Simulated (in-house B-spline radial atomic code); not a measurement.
# Bh⁵⁺: a fraction of an electron removed from 6d

How does the RPBE energy of Bh⁵⁺ change when part of an electron is removed from 6d?

Method: scalar-relativistic (spin-free one-electron X2C) RPBE, spin-polarised, spherical fractional occupations, Fermi nucleus, basis-set limit. Code: in-house B-spline radial atomic code version 1.

**1. The atom as given**

| Property | Result |
| --- | --- |
| element | bohrium (Z = 107) |
| charge | +5 |
| electrons | 102 |
| configuration | [Rn] 5f14 6d2 |
| Hamiltonian | scalar-relativistic (X2C) |
| nucleus | Fermi, rms radius 5.973 fm |

Outer shells as boxes (Hund's rule):

[Rn] 5f14 6d2
```
[Rn] core
5f [↑↓][↑↓][↑↓][↑↓][↑↓][↑↓][↑↓]
6d [↑ ][↑ ][  ][  ][  ]
```

Where spins are not typed, each open shell is filled with up spins first.

**2. The start, at fraction 0**

Settings of the run:

```ini
Z = 107
electrons = 102.0
configuration = [Rn] 5f14 6d2
hamiltonian = x2c
method = rpbe,pbe
spin_polarised = True
nucleus = fermi
rms_radius = 5.973322202599964
mass_number = 270
atomic_mass = 270.133366
speed_of_light = 137.035999084
```

Main fields of the result record, rounded:

```text
status: converged
scf [iteration, energy, orbital gradient]:
  - [1, -41549.5784041, 2.63]
  - [2, -41557.0927787, 0.466]
  - [3, -41561.1277929, 0.138]
  - [4, -41561.2649573, 0.0471]
  - [5, -41561.2775692, 0.0144]
  - [6, -41561.2797828, 0.00244]
  - [7, -41561.2798318, 0.00164]
  - [8, -41561.2799042, 2.91e-05]
  - [9, -41561.2799042, 4.44e-06]
  - [10, -41561.2799042, 2.02e-07]
energy [hartree]: {"total": -41561.2799042, "kinetic": 56628.3808225, "nuclear": -112464.293855, "coulomb": 14929.3579024, "xc": -654.724774478}
orbitals [hartree, bohr; first row names the columns]:
  - ["name", "occ", "eps", "<r>", "<r^2>", "<1/r>", "r_max"]
  - ["1s up", 1.0, -6208.5236, 0.0096533, 0.00013999, 204.26, 0.0047906]
  - ["1s down", 1.0, -6208.5238, 0.0096533, 0.00013999, 204.26, 0.0047906]
  - ["2s up", 1.0, -1236.6133, 0.043611, 0.0023346, 50.455, 0.037202]
  - ["2s down", 1.0, -1236.6107, 0.043611, 0.0023346, 50.455, 0.037202]
  - ["2p up", 3.0, -972.87265, 0.042976, 0.0022916, 30.693, 0.032724]
  - ["2p down", 3.0, -972.87035, 0.042976, 0.0022916, 30.693, 0.032724]
  - ["3s up", 1.0, -328.48557, 0.11563, 0.015489, 17.125, 0.10783]
  - ["3s down", 1.0, -328.48488, 0.11563, 0.015489, 17.125, 0.10783]
  - ["3p up", 3.0, -257.3471, 0.12295, 0.017686, 12.007, 0.11372]
  - ["3p down", 3.0, -257.34638, 0.12295, 0.017686, 12.007, 0.11372]
  - ["3d up", 5.0, -204.19877, 0.11445, 0.015308, 10.466, 0.094472]
  - ["3d down", 5.0, -204.19712, 0.11445, 0.015308, 10.466, 0.094472]
  - ["4s up", 1.0, -92.638369, 0.24868, 0.070046, 7.0932, 0.23925]
  - ["4s down", 1.0, -92.636464, 0.24868, 0.070047, 7.0932, 0.23925]
  - ["4p up", 3.0, -69.422138, 0.27347, 0.085127, 5.3694, 0.2618]
  - ["4p down", 3.0, -69.420445, 0.27347, 0.085126, 5.3694, 0.2618]
  - ["4d up", 5.0, -49.472931, 0.28467, 0.093211, 4.686, 0.26624]
  - ["4d down", 5.0, -49.470869, 0.28467, 0.093209, 4.686, 0.26624]
  - ["5s up", 1.0, -24.242212, 0.49741, 0.27695, 3.1788, 0.4805]
  - ["5s down", 1.0, -24.237402, 0.49743, 0.27697, 3.1787, 0.48049]
  - ["5p up", 3.0, -16.583019, 0.56617, 0.36004, 2.4911, 0.54054]
  - ["5p down", 3.0, -16.579054, 0.5662, 0.36007, 2.4909, 0.54057]
  - ["4f up", 7.0, -31.119703, 0.27232, 0.085697, 4.3094, 0.22534]
  - ["4f down", 7.0, -31.117775, 0.27231, 0.085693, 4.3094, 0.22534]
  - ["5d up", 5.0, -9.572489, 0.64993, 0.47916, 2.0695, 0.60149]
  - ["5d down", 5.0, -9.5688867, 0.64976, 0.4788, 2.0697, 0.60156]
  - ["6s up", 1.0, -5.6032814, 1.0516, 1.232, 1.3396, 0.97814]
  - ["6s down", 1.0, -5.5783705, 1.0471, 1.2213, 1.3468, 0.97626]
  - ["6p up", 3.0, -3.6626144, 1.291, 1.8604, 1.0158, 1.1758]
  - ["6p down", 3.0, -3.6138157, 1.2839, 1.8417, 1.0237, 1.1702]
  - ["5f up", 7.0, -3.3737671, 0.82703, 0.8041, 1.5789, 0.68699]
  - ["5f down", 7.0, -3.3624503, 0.82296, 0.79491, 1.5847, 0.68667]
  - ["6d up", 2.0, -2.0153455, 1.752, 3.4512, 0.72304, 1.5398]
sum_r [bohr^k]: {"-1": 1132.528, "1": 47.04284, "2": 42.25071}
```

Wall time 0.22 s (1 thread, shared host).

**3. 0.01 electron removed from 6d**

Changes to the settings of step 2:

```diff
@@ -1,4 +1,4 @@
 Z = 107
-electrons = 102.0
-configuration = [Rn] 5f14 6d2
+electrons = 101.99
+configuration = [Rn] 5f14 6d1.99
 hamiltonian = x2c
```

Result record:

```text
status: converged
iterations: 10
energy [hartree]: {"total": -41561.2597285, "kinetic": 56628.3625719, "nuclear": -112463.711173, "coulomb": 14928.8083662, "xc": -654.719493364}
orbitals [hartree, bohr; first row names the columns]:
  - ["name", "occ", "eps", "<r>"]
  - ["1s up", 1.0, -6208.529, 0.0096533]
  - ["1s down", 1.0, -6208.5293, 0.0096533]
  - ["2s up", 1.0, -1236.6188, 0.043611]
  - ["2s down", 1.0, -1236.6162, 0.043611]
  - ["2p up", 3.0, -972.87812, 0.042976]
  - ["2p down", 3.0, -972.87584, 0.042976]
  - ["3s up", 1.0, -328.49101, 0.11563]
  - ["3s down", 1.0, -328.49032, 0.11563]
  - ["3p up", 3.0, -257.35254, 0.12295]
  - ["3p down", 3.0, -257.35182, 0.12295]
  - ["3d up", 5.0, -204.20421, 0.11445]
  - ["3d down", 5.0, -204.20256, 0.11445]
  - ["4s up", 1.0, -92.643786, 0.24868]
  - ["4s down", 1.0, -92.641888, 0.24868]
  - ["4p up", 3.0, -69.427553, 0.27347]
  - ["4p down", 3.0, -69.425866, 0.27347]
  - ["4d up", 5.0, -49.478344, 0.28467]
  - ["4d down", 5.0, -49.47629, 0.28467]
  - ["5s up", 1.0, -24.247593, 0.49741]
  - ["5s down", 1.0, -24.242802, 0.49743]
  - ["5p up", 3.0, -16.588396, 0.56617]
  - ["5p down", 3.0, -16.584447, 0.5662]
  - ["4f up", 7.0, -31.125114, 0.27232]
  - ["4f down", 7.0, -31.123194, 0.27231]
  - ["5d up", 5.0, -9.5778628, 0.64993]
  - ["5d down", 5.0, -9.5742743, 0.64976]
  - ["6s up", 1.0, -5.6085294, 1.0516]
  - ["6s down", 1.0, -5.5837094, 1.0471]
  - ["6p up", 3.0, -3.6676277, 1.2908]
  - ["6p down", 3.0, -3.6190198, 1.2838]
  - ["5f up", 7.0, -3.3790863, 0.82699]
  - ["5f down", 7.0, -3.3678126, 0.82293]
  - ["6d up", 1.99, -2.0197995, 1.7514]
sum_r [bohr^k]: {"-1": 1132.523, "1": 47.0229, "2": 42.20772}
energy_minus_base [hartree]: 0.0201756704
```

It took 0.22 s on 1 thread, shared host.

energy_minus_base is the energy less that of the reference run.

**4. 0.19 electron removed from 6d**

Changes to the settings of step 3:

```diff
@@ -1,4 +1,4 @@
 Z = 107
-electrons = 101.99
-configuration = [Rn] 5f14 6d1.99
+electrons = 101.81
+configuration = [Rn] 5f14 6d1.81
 hamiltonian = x2c
```

Result record:

```text
status: converged
iterations: 10
energy [hartree]: {"total": -41560.8889287, "kinetic": 56628.0269434, "nuclear": -112453.162341, "coulomb": 14918.8705928, "xc": -654.624124087}
orbitals [hartree, bohr; first row names the columns]:
  - ["name", "occ", "eps", "<r>"]
  - ["1s up", 1.0, -6208.6279, 0.0096533]
  - ["1s down", 1.0, -6208.6281, 0.0096533]
  - ["2s up", 1.0, -1236.7179, 0.043611]
  - ["2s down", 1.0, -1236.7155, 0.043611]
  - ["2p up", 3.0, -972.97725, 0.042976]
  - ["2p down", 3.0, -972.97514, 0.042976]
  - ["3s up", 1.0, -328.58943, 0.11563]
  - ["3s down", 1.0, -328.5888, 0.11563]
  - ["3p up", 3.0, -257.45093, 0.12295]
  - ["3p down", 3.0, -257.45026, 0.12295]
  - ["3d up", 5.0, -204.30266, 0.11445]
  - ["3d down", 5.0, -204.30114, 0.11445]
  - ["4s up", 1.0, -92.741826, 0.24868]
  - ["4s down", 1.0, -92.740069, 0.24868]
  - ["4p up", 3.0, -69.525558, 0.27347]
  - ["4p down", 3.0, -69.523997, 0.27347]
  - ["4d up", 5.0, -49.576325, 0.28467]
  - ["4d down", 5.0, -49.574423, 0.28467]
  - ["5s up", 1.0, -24.344973, 0.4974]
  - ["5s down", 1.0, -24.340539, 0.49742]
  - ["5p up", 3.0, -16.685706, 0.56616]
  - ["5p down", 3.0, -16.682051, 0.5662]
  - ["4f up", 7.0, -31.223061, 0.27232]
  - ["4f down", 7.0, -31.221283, 0.27231]
  - ["5d up", 5.0, -9.6751108, 0.64991]
  - ["5d down", 5.0, -9.6717764, 0.64974]
  - ["6s up", 1.0, -5.7034362, 1.0508]
  - ["6s down", 1.0, -5.6803008, 1.0467]
  - ["6p up", 3.0, -3.7582294, 1.2883]
  - ["6p down", 3.0, -3.7131433, 1.282]
  - ["5f up", 7.0, -3.4753228, 0.82628]
  - ["5f down", 7.0, -3.4648442, 0.82255]
  - ["6d up", 1.81, -2.100302, 1.7407]
sum_r [bohr^k]: {"-1": 1132.424, "1": 46.66609, "2": 41.44361}
energy_minus_base [hartree]: 0.390975487
```

Wall time 0.21 s (1 thread, shared host).

**5. 0.35 electron removed from 6d**

Changes to the settings of step 4:

```diff
@@ -1,4 +1,4 @@
 Z = 107
-electrons = 101.81
-configuration = [Rn] 5f14 6d1.81
+electrons = 101.65
+configuration = [Rn] 5f14 6d1.65
 hamiltonian = x2c
```

Result record:

```text
status: converged
iterations: 10
energy [hartree]: {"total": -41560.5471208, "kinetic": 56627.717227, "nuclear": -112443.690381, "coulomb": 14909.9649269, "xc": -654.538894048}
orbitals [hartree, bohr; first row names the columns]:
  - ["name", "occ", "eps", "<r>"]
  - ["1s up", 1.0, -6208.7167, 0.0096533]
  - ["1s down", 1.0, -6208.7169, 0.0096533]
  - ["2s up", 1.0, -1236.8069, 0.043611]
  - ["2s down", 1.0, -1236.8047, 0.043611]
  - ["2p up", 3.0, -973.06627, 0.042976]
  - ["2p down", 3.0, -973.06431, 0.042976]
  - ["3s up", 1.0, -328.6778, 0.11563]
  - ["3s down", 1.0, -328.67721, 0.11563]
  - ["3p up", 3.0, -257.53926, 0.12295]
  - ["3p down", 3.0, -257.53864, 0.12295]
  - ["3d up", 5.0, -204.39105, 0.11445]
  - ["3d down", 5.0, -204.38964, 0.11445]
  - ["4s up", 1.0, -92.82983, 0.24868]
  - ["4s down", 1.0, -92.828203, 0.24868]
  - ["4p up", 3.0, -69.613529, 0.27347]
  - ["4p down", 3.0, -69.612083, 0.27347]
  - ["4d up", 5.0, -49.664272, 0.28467]
  - ["4d down", 5.0, -49.662511, 0.28466]
  - ["5s up", 1.0, -24.432358, 0.4974]
  - ["5s down", 1.0, -24.428255, 0.49742]
  - ["5p up", 3.0, -16.773025, 0.56616]
  - ["5p down", 3.0, -16.769642, 0.56619]
  - ["4f up", 7.0, -31.310977, 0.27231]
  - ["4f down", 7.0, -31.309331, 0.27231]
  - ["5d up", 5.0, -9.7623666, 0.64989]
  - ["5d down", 5.0, -9.7592687, 0.64973]
  - ["6s up", 1.0, -5.7884873, 1.0502]
  - ["6s down", 1.0, -5.7669292, 1.0464]
  - ["6p up", 3.0, -3.8393283, 1.286]
  - ["6p down", 3.0, -3.7975125, 1.2803]
  - ["5f up", 7.0, -3.5616335, 0.82563]
  - ["5f down", 7.0, -3.5518953, 0.82221]
  - ["6d up", 1.65, -2.1723789, 1.7315]
sum_r [bohr^k]: {"-1": 1132.336, "1": 46.35226, "2": 40.77947}
energy_minus_base [hartree]: 0.732783407
```

Wall time 0.21 s (1 thread, shared host).

**6. 0.44 electron removed from 6d**

Changes to the settings of step 5:

```diff
@@ -1,4 +1,4 @@
 Z = 107
-electrons = 101.65
-configuration = [Rn] 5f14 6d1.65
+electrons = 101.56
+configuration = [Rn] 5f14 6d1.56
 hamiltonian = x2c
```

Result record:

```text
status: converged
iterations: 10
energy [hartree]: {"total": -41560.3497738, "kinetic": 56627.5382715, "nuclear": -112438.323569, "coulomb": 14904.9263044, "xc": -654.490780211}
orbitals [hartree, bohr; first row names the columns]:
  - ["name", "occ", "eps", "<r>"]
  - ["1s up", 1.0, -6208.767, 0.0096533]
  - ["1s down", 1.0, -6208.7672, 0.0096533]
  - ["2s up", 1.0, -1236.8573, 0.043611]
  - ["2s down", 1.0, -1236.8552, 0.043611]
  - ["2p up", 3.0, -973.11671, 0.042976]
  - ["2p down", 3.0, -973.11485, 0.042976]
  - ["3s up", 1.0, -328.72786, 0.11563]
  - ["3s down", 1.0, -328.7273, 0.11563]
  - ["3p up", 3.0, -257.5893, 0.12295]
  - ["3p down", 3.0, -257.58871, 0.12295]
  - ["3d up", 5.0, -204.44113, 0.11445]
  - ["3d down", 5.0, -204.43978, 0.11445]
  - ["4s up", 1.0, -92.87968, 0.24868]
  - ["4s down", 1.0, -92.87813, 0.24868]
  - ["4p up", 3.0, -69.66336, 0.27347]
  - ["4p down", 3.0, -69.661981, 0.27347]
  - ["4d up", 5.0, -49.714089, 0.28467]
  - ["4d down", 5.0, -49.71241, 0.28466]
  - ["5s up", 1.0, -24.481848, 0.4974]
  - ["5s down", 1.0, -24.477936, 0.49742]
  - ["5p up", 3.0, -16.822476, 0.56616]
  - ["5p down", 3.0, -16.81925, 0.56619]
  - ["4f up", 7.0, -31.360777, 0.27231]
  - ["4f down", 7.0, -31.359207, 0.27231]
  - ["5d up", 5.0, -9.8117788, 0.64987]
  - ["5d down", 5.0, -9.8088184, 0.64973]
  - ["6s up", 1.0, -5.8366064, 1.0498]
  - ["6s down", 1.0, -5.8159699, 1.0462]
  - ["6p up", 3.0, -3.8851725, 1.2847]
  - ["6p down", 3.0, -3.8452555, 1.2794]
  - ["5f up", 7.0, -3.6104946, 0.82526]
  - ["5f down", 7.0, -3.601187, 0.82201]
  - ["6d up", 1.56, -2.2131336, 1.7265]
sum_r [bohr^k]: {"-1": 1132.286, "1": 46.17706, "2": 40.41185}
energy_minus_base [hartree]: 0.930130408
```

It took 0.21 s on 1 thread, shared host.

**7. 0.5 electron removed from 6d**

Changes to the settings of step 6:

```diff
@@ -1,4 +1,4 @@
 Z = 107
-electrons = 101.56
-configuration = [Rn] 5f14 6d1.56
+electrons = 101.5
+configuration = [Rn] 5f14 6d1.5
 hamiltonian = x2c
```

Result record:

```text
status: converged
iterations: 10
energy [hartree]: {"total": -41560.2161684, "kinetic": 56627.417063, "nuclear": -112434.730319, "coulomb": 14901.5557282, "xc": -654.458640447}
orbitals [hartree, bohr; first row names the columns]:
  - ["name", "occ", "eps", "<r>"]
  - ["1s up", 1.0, -6208.8007, 0.0096533]
  - ["1s down", 1.0, -6208.8009, 0.0096533]
  - ["2s up", 1.0, -1236.8911, 0.043611]
  - ["2s down", 1.0, -1236.8891, 0.043611]
  - ["2p up", 3.0, -973.15049, 0.042976]
  - ["2p down", 3.0, -973.14868, 0.042976]
  - ["3s up", 1.0, -328.76137, 0.11563]
  - ["3s down", 1.0, -328.76083, 0.11563]
  - ["3p up", 3.0, -257.6228, 0.12295]
  - ["3p down", 3.0, -257.62223, 0.12295]
  - ["3d up", 5.0, -204.47465, 0.11445]
  - ["3d down", 5.0, -204.47335, 0.11445]
  - ["4s up", 1.0, -92.913052, 0.24868]
  - ["4s down", 1.0, -92.911553, 0.24868]
  - ["4p up", 3.0, -69.696719, 0.27347]
  - ["4p down", 3.0, -69.695385, 0.27347]
  - ["4d up", 5.0, -49.747439, 0.28467]
  - ["4d down", 5.0, -49.745815, 0.28466]
  - ["5s up", 1.0, -24.514974, 0.4974]
  - ["5s down", 1.0, -24.511192, 0.49742]
  - ["5p up", 3.0, -16.855575, 0.56616]
  - ["5p down", 3.0, -16.852455, 0.56618]
  - ["4f up", 7.0, -31.394114, 0.27231]
  - ["4f down", 7.0, -31.392595, 0.27231]
  - ["5d up", 5.0, -9.8448508, 0.64986]
  - ["5d down", 5.0, -9.8419839, 0.64972]
  - ["6s up", 1.0, -5.8687948, 1.0495]
  - ["6s down", 1.0, -5.8487869, 1.046]
  - ["6p up", 3.0, -3.9158237, 1.2838]
  - ["6p down", 3.0, -3.8771967, 1.2787]
  - ["5f up", 7.0, -3.6431914, 0.82501]
  - ["5f down", 7.0, -3.6341768, 0.82187]
  - ["6d up", 1.5, -2.2403872, 1.7231]
sum_r [bohr^k]: {"-1": 1132.252, "1": 46.06079, "2": 40.16908}
energy_minus_base [hartree]: 1.06373575
```

It took 0.21 s on 1 thread, shared host.

**8. 0.59 electron removed from 6d**

Changes to the settings of step 7:

```diff
@@ -1,4 +1,4 @@
 Z = 107
-electrons = 101.5
-configuration = [Rn] 5f14 6d1.5
+electrons = 101.41
+configuration = [Rn] 5f14 6d1.41
 hamiltonian = x2c
```

Result record:

```text
status: converged
iterations: 10
energy [hartree]: {"total": -41560.0126895, "kinetic": 56627.2323811, "nuclear": -112429.317556, "coulomb": 14896.4828257, "xc": -654.410340552}
orbitals [hartree, bohr; first row names the columns]:
  - ["name", "occ", "eps", "<r>"]
  - ["1s up", 1.0, -6208.8514, 0.0096533]
  - ["1s down", 1.0, -6208.8516, 0.0096533]
  - ["2s up", 1.0, -1236.942, 0.043611]
  - ["2s down", 1.0, -1236.94, 0.043611]
  - ["2p up", 3.0, -973.20137, 0.042976]
  - ["2p down", 3.0, -973.19965, 0.042976]
  - ["3s up", 1.0, -328.81186, 0.11563]
  - ["3s down", 1.0, -328.81134, 0.11563]
  - ["3p up", 3.0, -257.67326, 0.12295]
  - ["3p down", 3.0, -257.67273, 0.12295]
  - ["3d up", 5.0, -204.52515, 0.11445]
  - ["3d down", 5.0, -204.52392, 0.11445]
  - ["4s up", 1.0, -92.963315, 0.24868]
  - ["4s down", 1.0, -92.961894, 0.24868]
  - ["4p up", 3.0, -69.746962, 0.27347]
  - ["4p down", 3.0, -69.745697, 0.27347]
  - ["4d up", 5.0, -49.797667, 0.28467]
  - ["4d down", 5.0, -49.796127, 0.28466]
  - ["5s up", 1.0, -24.56486, 0.4974]
  - ["5s down", 1.0, -24.561276, 0.49741]
  - ["5p up", 3.0, -16.90542, 0.56616]
  - ["5p down", 3.0, -16.902462, 0.56618]
  - ["4f up", 7.0, -31.444323, 0.27231]
  - ["4f down", 7.0, -31.442884, 0.27231]
  - ["5d up", 5.0, -9.8946531, 0.64985]
  - ["5d down", 5.0, -9.8919291, 0.64971]
  - ["6s up", 1.0, -5.9172387, 1.0491]
  - ["6s down", 1.0, -5.8981953, 1.0458]
  - ["6p up", 3.0, -3.9619309, 1.2825]
  - ["6p down", 3.0, -3.9252754, 1.2778]
  - ["5f up", 7.0, -3.6924188, 0.82463]
  - ["5f down", 7.0, -3.6838524, 0.82167]
  - ["6d up", 1.41, -2.2813926, 1.7182]
sum_r [bohr^k]: {"-1": 1132.202, "1": 45.88713, "2": 39.8083}
energy_minus_base [hartree]: 1.26721472
```

Wall time 0.21 s (1 thread, shared host).

**9. 0.72 electron removed from 6d**

Changes to the settings of step 8:

```diff
@@ -1,4 +1,4 @@
 Z = 107
-electrons = 101.41
-configuration = [Rn] 5f14 6d1.41
+electrons = 101.28
+configuration = [Rn] 5f14 6d1.28
 hamiltonian = x2c
```

Result record:

```text
status: converged
iterations: 10
energy [hartree]: {"total": -41559.7122447, "kinetic": 56626.9595137, "nuclear": -112421.451068, "coulomb": 14889.1197061, "xc": -654.340396406}
orbitals [hartree, bohr; first row names the columns]:
  - ["name", "occ", "eps", "<r>"]
  - ["1s up", 1.0, -6208.9252, 0.0096533]
  - ["1s down", 1.0, -6208.9253, 0.0096533]
  - ["2s up", 1.0, -1237.0159, 0.043611]
  - ["2s down", 1.0, -1237.0141, 0.043611]
  - ["2p up", 3.0, -973.27531, 0.042976]
  - ["2p down", 3.0, -973.27374, 0.042976]
  - ["3s up", 1.0, -328.88522, 0.11563]
  - ["3s down", 1.0, -328.88474, 0.11563]
  - ["3p up", 3.0, -257.74659, 0.12295]
  - ["3p down", 3.0, -257.7461, 0.12295]
  - ["3d up", 5.0, -204.59853, 0.11445]
  - ["3d down", 5.0, -204.5974, 0.11445]
  - ["4s up", 1.0, -93.036348, 0.24868]
  - ["4s down", 1.0, -93.035041, 0.24868]
  - ["4p up", 3.0, -69.819964, 0.27347]
  - ["4p down", 3.0, -69.818802, 0.27347]
  - ["4d up", 5.0, -49.870647, 0.28466]
  - ["4d down", 5.0, -49.869232, 0.28466]
  - ["5s up", 1.0, -24.637333, 0.4974]
  - ["5s down", 1.0, -24.63404, 0.49741]
  - ["5p up", 3.0, -16.977829, 0.56615]
  - ["5p down", 3.0, -16.975112, 0.56618]
  - ["4f up", 7.0, -31.517277, 0.27231]
  - ["4f down", 7.0, -31.515954, 0.27231]
  - ["5d up", 5.0, -9.9669965, 0.64983]
  - ["5d down", 5.0, -9.964485, 0.6497]
  - ["6s up", 1.0, -5.9875488, 1.0485]
  - ["6s down", 1.0, -5.9699458, 1.0455]
  - ["6p up", 3.0, -4.0288008, 1.2806]
  - ["6p down", 3.0, -3.9950715, 1.2764]
  - ["5f up", 7.0, -3.7639061, 0.82407]
  - ["5f down", 7.0, -3.7560063, 0.82137]
  - ["6d up", 1.28, -2.3408867, 1.7112]
sum_r [bohr^k]: {"-1": 1132.128, "1": 45.63789, "2": 39.29414}
energy_minus_base [hartree]: 1.56765952
```

It took 0.21 s on 1 thread, shared host.

(Part 1 of 2 ends here.)
